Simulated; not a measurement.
# Ionisation energy and size from Mg to Ar

Aim: how ionisation energy and size change along these elements, and how far this level of theory lands from NIST. Each species and its ion are run in their NIST ground configurations.

Method: non-relativistic Kohn-Sham, r2SCAN, spin-polarised, spherical densities, point nucleus; open shells are filled with parallel spins first. Code: a radial shooting solver on a logarithmic mesh, Libxc functionals.

## 1. The atom as given

- species: Mg, Al, Si, P, S, Cl, Ar
- runs: 14, each species and its next ion

## 2. Mg, [Ne] 3s2

The run's settings:

```text
Z 12
configuration [Ne] 3s2
relativity non-relativistic
functional r2scan,r2scan
spin polarised
nucleus point
```

## 3. Mg⁺, [Ne] 3s1

The run's settings:

```text
Z 12
configuration [Ne] 3s1
relativity non-relativistic
functional r2scan,r2scan
spin polarised
nucleus point
```

## 4. Al, [Ne] 3s2 3p1

The run's settings:

```text
Z 13
configuration [Ne] 3s2 3p1
relativity non-relativistic
functional r2scan,r2scan
spin polarised
nucleus point
```

## 5. Al⁺, [Ne] 3s2

The run's settings:

```text
Z 13
configuration [Ne] 3s2
relativity non-relativistic
functional r2scan,r2scan
spin polarised
nucleus point
```

## 6. Si, [Ne] 3s2 3p2

The run's settings:

```text
Z 14
configuration [Ne] 3s2 3p2
relativity non-relativistic
functional r2scan,r2scan
spin polarised
nucleus point
```

## 7. Si⁺, [Ne] 3s2 3p1

The run's settings:

```text
Z 14
configuration [Ne] 3s2 3p1
relativity non-relativistic
functional r2scan,r2scan
spin polarised
nucleus point
```

## 8. P, [Ne] 3s2 3p3

The run's settings:

```text
Z 15
configuration [Ne] 3s2 3p3
relativity non-relativistic
functional r2scan,r2scan
spin polarised
nucleus point
```

## 9. P⁺, [Ne] 3s2 3p2

The run's settings:

```text
Z 15
configuration [Ne] 3s2 3p2
relativity non-relativistic
functional r2scan,r2scan
spin polarised
nucleus point
```

## 10. S, [Ne] 3s2 3p4

The run's settings:

```text
Z 16
configuration [Ne] 3s2 3p4
relativity non-relativistic
functional r2scan,r2scan
spin polarised
nucleus point
```

## 11. S⁺, [Ne] 3s2 3p3

The run's settings:

```text
Z 16
configuration [Ne] 3s2 3p3
relativity non-relativistic
functional r2scan,r2scan
spin polarised
nucleus point
```

## 12. Cl, [Ne] 3s2 3p5

The run's settings:

```text
Z 17
configuration [Ne] 3s2 3p5
relativity non-relativistic
functional r2scan,r2scan
spin polarised
nucleus point
```

## 13. Cl⁺, [Ne] 3s2 3p4

The run's settings:

```text
Z 17
configuration [Ne] 3s2 3p4
relativity non-relativistic
functional r2scan,r2scan
spin polarised
nucleus point
```

## 14. Ar, [Ar]

The run's settings:

```text
Z 18
configuration [Ar]
relativity non-relativistic
functional r2scan,r2scan
spin polarised
nucleus point
```

## 15. Ar⁺, [Ne] 3s2 3p5

The run's settings:

```text
Z 18
configuration [Ne] 3s2 3p5
relativity non-relativistic
functional r2scan,r2scan
spin polarised
nucleus point
```

Before running it: what results should come out? Wanted: for each run, species; configuration; Δ-SCF; NIST; −ε(HOMO); its level; widest level; its <r>.

The runs gave:

```csv
species,configuration,Δ-SCF (eV),NIST (eV),−ε(HOMO) (eV),its level,widest level,its <r> (bohr)
Mg,[Ne] 3s2,7.369,7.646 (exp.),4.811,3s,3s,3.18
Al,[Ne] 3s2 3p1,5.908,5.986 (exp.),3.065,3p,3p,3.37
Si,[Ne] 3s2 3p2,8.423,8.152 (exp.),4.846,3p,3p,2.72
P,[Ne] 3s2 3p3,10.915,10.487 (exp.),6.696,3p,3p,2.31
S,[Ne] 3s2 3p4,9.953,10.360 (exp.),5.888,3p,3p,2.12
Cl,[Ne] 3s2 3p5,13.116,12.968 (exp.),8.302,3p,3p,1.86
Ar,[Ar],16.171,15.760 (exp.),10.727,3p,3p,1.66
```

In words: Reference values: NIST Atomic Spectra Database (exp. measured, semi-emp. semi-empirical, theory a theoretical value adopted there). By these runs, which need not match the measured order, Ar holds its electron most tightly (16.171 eV) and Al least (5.908 eV); the widest outer orbital is the 3p of Al. Against the measured or semi-empirical entries the Δ-SCF values err by +0.3 % on average (signed), at worst +4.1 % (P). Open shells are spherical and high-spin; term and fine-structure splittings are not resolved.

**Sources of the measured values.**

NIST Atomic Spectra Database reports: ionisation energy of Mg 7.64624 eV; ionisation energy of Al 5.98577 eV; ionisation energy of Si 8.15168 eV; ionisation energy of P 10.4867 eV; ionisation energy of S 10.36 eV; ionisation energy of Cl 12.9676 eV; ionisation energy of Ar 15.7596 eV.

Time and hardware: 14 timed runs behind this took 0.09 to 0.13 s of wall time each (median 0.11 s), on one thread (processor not recorded).
